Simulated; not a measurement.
Crystal: Mo3Pt.

```
Pt Mo
1.0
     3.97398    0.00000    0.00000
     0.00000    3.97398    0.00000
     0.00000    0.00000    3.97398
Pt Mo
1 3
Direct
  0.00000 0.00000 0.00000
  0.50000 0.50000 0.00000
  0.50000 0.00000 0.50000
  0.00000 0.50000 0.50000
```

The cell comes from a database or a generator and needn't be the stable form of this composition.

Base run:

* Program: an electronic-structure code
* Functional: PBEsol
* Potentials or basis: all-electron LAPW, scalar-relativistic
* Cutoff: 248 eV
* Density cutoff: 993 eV
* Basis error allowed: 0.001 eV/atom
* k mesh: 7 × 7 × 7
* Occupations: fermi-dirac, width 0.05 eV
* Spin: no spin polarisation

Its results: pressure -9.8 GPa.

Q: The run is repeated on the same cell with these changes: functional from PBEsol to LDA; basis error allowed from 0.001 eV/atom to 0.002 eV/atom. What comes out?

A: Pressure -14.5 GPa.

Not every run made on this cell is shown here.

Wall times with 4 atoms in the input: PBEsol single point, 28 s on 2 threads of Arm Neoverse V1; LDA band structure, 29 s on 2 threads of Arm Neoverse V2. The times give a sense of scale, and aren't a controlled comparison. The hosts were shared, and the program was a development build.
